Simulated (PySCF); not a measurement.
# Solver options tried on IrI (triplet)

Aim: find out which solver settings change the answer for IrI (triplet).

Method: each script names its method and basis; program: PySCF 2.14.0.

2 further runs of the same task are left out: 2 that didn't finish.

## (1) Where the work starts

IrI (triplet): 2 atoms, charge 0, spin multiplicity 3.

Bond lengths: Ir1–I2 2.495 Å.

## (2) Base script

input.py

```python
from pyscf import gto, scf, mp

mol = gto.M(
    atom='Ir 0 0 0; I 0 0 2.495',
    basis='crenbl',
    ecp={'Ir': 'crenbl', 'I': 'crenbl'},
    charge=0,
    spin=2,
    verbose=4,
)
mf = scf.UHF(mol)
mf.kernel()
mp.MP2(mf).kernel()
mf.dip_moment()
print('orbital energies (hartree):', [e[max(0, n-3):n+3].round(4) for e, n in zip(mf.mo_energy, mol.nelec)])
```

The run is started by

```bash
$ python input.py
```

The log of this run is left out.

In short: E(SCF) = -213.316972 Eh, E(MP2) − E(SCF) = -0.42388 Eh, ⟨S²⟩ = 2.204, μ = 4.96 D (of the SCF density).

The bond length is a typed value, not an optimised one. No search for the lowest state was made; open d or f shells can end in a higher solution. The triplet is typed in the script; nothing here shows that it is the ground state.

## (3) Second-order solver on

Edit 1 changes second-order solver: off → on.

Edit input.py of step 2 so:

```diff
@@ -11,2 +11,3 @@
 mf = scf.UHF(mol)
+mf = mf.newton()
 mf.kernel()
```

The run is started by

```bash
$ python input.py
```

The program printed:

```text
PySCF version 2.14.0

[INPUT] verbose = 4
[INPUT] num. atoms = 2
[INPUT] num. electrons = 34
[INPUT] charge = 0
[INPUT] spin (= nelec alpha-beta = 2S) = 2
[INPUT] symmetry False subgroup None
[INPUT] Mole.unit = angstrom
[INPUT] Symbol           X                Y                Z      unit          X                Y                Z       unit  Magmom
[INPUT]  1 Ir     0.000000000000   0.000000000000   0.000000000000 AA    0.000000000000   0.000000000000   0.000000000000 Bohr   0.0
[INPUT]  2 I      0.000000000000   0.000000000000   2.495000000000 AA    0.000000000000   0.000000000000   4.714866680790 Bohr   0.0

nuclear repulsion = 61.2954765354228
number of shells = 24
number of NR pGTOs = 72
number of NR cGTOs = 72
basis = crenbl
ecp = {'Ir': 'crenbl', 'I': 'crenbl'}

******** <class 'pyscf.soscf.newton_ah.SecondOrderUHF'> ********
method = SecondOrderUHF
initial guess = minao
damping factor = 0
level_shift factor = 0
DIIS = <class 'pyscf.scf.diis.CDIIS'>
diis_start_cycle = 1
diis_space = 8
diis_damp = 0
SCF conv_tol = 1e-09
SCF conv_tol_grad = None
SCF max_cycles = 50
direct_scf = True
direct_scf_tol = 1e-13
number electrons alpha = 18  beta = 16
******** <class 'pyscf.scf.uhf.UHF'> Newton solver flags ********
SCF tol = 1e-09
conv_tol_grad = None
max. SCF cycles = 50
direct_scf = True
direct_scf_tol = 1e-13
max_cycle_inner = 12
max_stepsize = 0.05
ah_start_tol = 1e+09
ah_level_shift = 0
ah_conv_tol = 1e-12
ah_lindep = 1e-14
ah_start_cycle = 1
ah_max_cycle = 40
ah_grad_trust_region = 2.5
kf_interval = 4
kf_trust_region = 5
canonicalization = True
Set conv_tol_grad to 3.16228e-05
[... the frontier-level lines of each cycle are left out ...]

Initial guess E= -212.7461883428  |g|= 1.49738
macro= 0  E= -213.329073347228  delta_E= -0.582885  |g|= 0.0564718  4 KF 21 JK
macro= 1  E= -213.345879965452  delta_E= -0.0168066  |g|= 0.0373928  3 KF 21 JK
macro= 2  E= -213.35284870623  delta_E= -0.00696874  |g|= 0.00055386  5 KF 20 JK
macro= 3  E= -213.352848731538  delta_E= -2.53083e-08  |g|= 2.29596e-05  2 KF 9 JK
macro= 4  E= -213.352848731537  delta_E= 6.25278e-13  |g|= 1.2542e-05  1 KF 2 JK
Canonicalize SCF orbitals
macro X = 5  E=-213.352848731537  |g|= 1.2542e-05  total 16 KF 79 JK
converged SCF energy = -213.352848731537  <S^2> = 2.0220602  2S+1 = 3.0146709

******** <class 'pyscf.mp.ump2.UMP2'> ********
nocc = (np.int64(18), np.int64(16)), nmo = (72, 72)
E(UMP2) = -213.775417477589  E_corr = -0.422568746051963
E(SCS-UMP2) = -213.741271275916  E_corr = -0.388422544378361
E_corr(same-spin) = -0.13691532794307
E_corr(oppo-spin) = -0.285653418108893
Dipole moment(X, Y, Z, Debye):  0.00000, -0.00000, -4.87708
orbital energies (hartree): [array([-0.3661, -0.3406, -0.3335, -0.0179,  0.1623,  0.1661]), array([-0.3577, -0.3383, -0.3224, -0.0027,  0.081 ,  0.0924])]
```

Run time: 5.4 s. Hardware: 1 thread, shared host.

Result: E(SCF) = -213.352849 Eh (-0.9762 eV from the base), 5 macro-iterations, E(MP2) − E(SCF) = -0.42257 Eh, ⟨S²⟩ = 2.022, μ = 4.88 D (of the SCF density).

## (4) Initial guess sap

Edit 2 changes initial guess: minao → sap.

Edit input.py of step 2 so:

```diff
@@ -11,2 +11,3 @@
 mf = scf.UHF(mol)
+mf.init_guess = 'sap'
 mf.kernel()
```

The run is started by

```bash
$ python input.py
```

The program printed:

```text
[... 20 set-up lines left out, the same as in an earlier log ...]
******** <class 'pyscf.scf.uhf.UHF'> ********
method = UHF
initial guess = sap
[... 12 set-up lines left out, the same as in an earlier log ...]
Set gradient conv threshold to 3.16228e-05
Initial guess from superposition of atomic potentials (doi:10.1021/acs.jctc.8b01089)
This is the Gaussian fit version as described in doi:10.1063/5.0004046.
Found SAP basis sapgrasplarge
[... 1 set-up line left out, the same as in an earlier log ...]
WARN: SAP basis coefficients must be equal or closeto total electronic charge: -130.0 !≃ 34
Check fails with value 96.0
[... 1 set-up line left out, the same as in an earlier log ...]
[... the frontier-level lines of each cycle are left out ...]
[... 1 set-up line left out, the same as in an earlier log ...]
init E= -60.306962210838

cycle= 1 E= -187.404165457499  delta_E= -127  |g|= 10.6  |ddm|=  132

cycle= 2 E= -194.044881460816  delta_E= -6.64  |g|= 5.79  |ddm|= 93.7
cycle= 3 E= -204.842891029559  delta_E= -10.8  |g|=  4.1  |ddm|= 78.9
cycle= 4 E= -212.90586027612  delta_E= -8.06  |g|= 0.813  |ddm|= 55.8
cycle= 5 E= -213.301970650767  delta_E= -0.396  |g|= 0.198  |ddm|= 10.3
cycle= 6 E= -213.324964850051  delta_E= -0.023  |g|= 0.0648  |ddm|= 0.611
cycle= 7 E= -213.329130538967  delta_E= -0.00417  |g|= 0.0402  |ddm|= 0.758
cycle= 8 E= -213.331312805141  delta_E= -0.00218  |g|= 0.0135  |ddm|= 0.681
cycle= 9 E= -213.331951449835  delta_E= -0.000639  |g|= 0.00618  |ddm|= 0.394
cycle= 10 E= -213.3321354814  delta_E= -0.000184  |g|= 0.00449  |ddm|= 0.117
[... 8 lines of further cycles left out ...]
cycle= 19 E= -213.332297198134  delta_E= -1.47e-05  |g|= 0.000807  |ddm|= 0.126
cycle= 20 E= -213.332303603295  delta_E= -6.41e-06  |g|= 0.000379  |ddm|= 0.0894
cycle= 21 E= -213.332304740693  delta_E= -1.14e-06  |g|= 0.000173  |ddm|= 0.0301
cycle= 22 E= -213.332304954411  delta_E= -2.14e-07  |g|= 0.000126  |ddm|= 0.0152
cycle= 23 E= -213.33230497049  delta_E= -1.61e-08  |g|= 5.79e-05  |ddm|= 0.00341
cycle= 24 E= -213.332304977861  delta_E= -7.37e-09  |g|= 2.21e-05  |ddm|= 0.00088
cycle= 25 E= -213.332304980879  delta_E= -3.02e-09  |g|= 1.6e-05  |ddm|= 0.000697
cycle= 26 E= -213.332304983958  delta_E= -3.08e-09  |g|= 1.36e-05  |ddm|= 0.00106
cycle= 27 E= -213.332304986446  delta_E= -2.49e-09  |g|= 1.27e-05  |ddm|= 0.001
cycle= 28 E= -213.332304987069  delta_E= -6.23e-10  |g|= 1.24e-05  |ddm|= 0.000425
Extra cycle  E= -213.332304987772  delta_E= -7.03e-10  |g|= 1.29e-05  |ddm|= 7.98e-05
converged SCF energy = -213.332304987772  <S^2> = 2.0153768  2S+1 = 3.0102337

******** <class 'pyscf.mp.ump2.UMP2'> ********
nocc = (np.int64(18), np.int64(16)), nmo = (72, 72)
E(UMP2) = -213.763750939287  E_corr = -0.431445951514853
E(SCS-UMP2) = -213.727596633821  E_corr = -0.395291646049428
E_corr(same-spin) = -0.141280956655842
E_corr(oppo-spin) = -0.290164994859012
Dipole moment(X, Y, Z, Debye):  0.00000,  0.00000, -4.67462
orbital energies (hartree): [array([-0.3855, -0.3347, -0.3347, -0.0064,  0.1515,  0.1515]), array([-0.3247, -0.3247, -0.318 ,  0.0023,  0.0549,  0.0549])]
```

It took 4 s on 1 thread, shared host.

Result: E(SCF) = -213.332305 Eh (-0.4172 eV from the base), 28 cycles, E(MP2) − E(SCF) = -0.43145 Eh, ⟨S²⟩ = 2.015, μ = 4.67 D (of the SCF density).

## (5) Comparison

```
                   run  E(SCF) (hartree)  from base (eV)   cycles  gap, α spin (eV)  SCF dipole (D)               after the SCF
                  base       -213.316972               0       32              8.33            4.96  MP2 correlation -11.534 eV
second-order solver on       -213.352849         -0.9762  5 macro              8.59            4.88  MP2 correlation -11.499 eV
     initial guess sap       -213.332305         -0.4172       28              8.93            4.67  MP2 correlation -11.740 eV
```

Wall time on 1 thread, shared host, start-up included: base 4.1 s; second-order solver on 5.4 s; initial guess sap 4 s.

Distance from each run's final energy (log10 hartree) by cycle:

```
                   run  cycle 1  cycle 2  cycle 3  cycle 5  cycle 8  cycle 12
                  base     -0.2     -0.9     -1.8     -2.6     -2.0      -3.7
second-order solver on     -1.6     -2.2     -7.6    < -11     done      done
     initial guess sap      1.4      1.3      0.9     -1.5     -3.0      -4.2
```

What this shows: The largest comparable shift of the SCF energy, -0.976 eV, comes with the run “second-order solver on”. With second-order solver on the SCF ends in another solution, 0.98 eV lower: the path to self-consistency decides the state here. With initial guess sap the SCF ends in another solution, 0.42 eV lower: the path to self-consistency decides the state here.
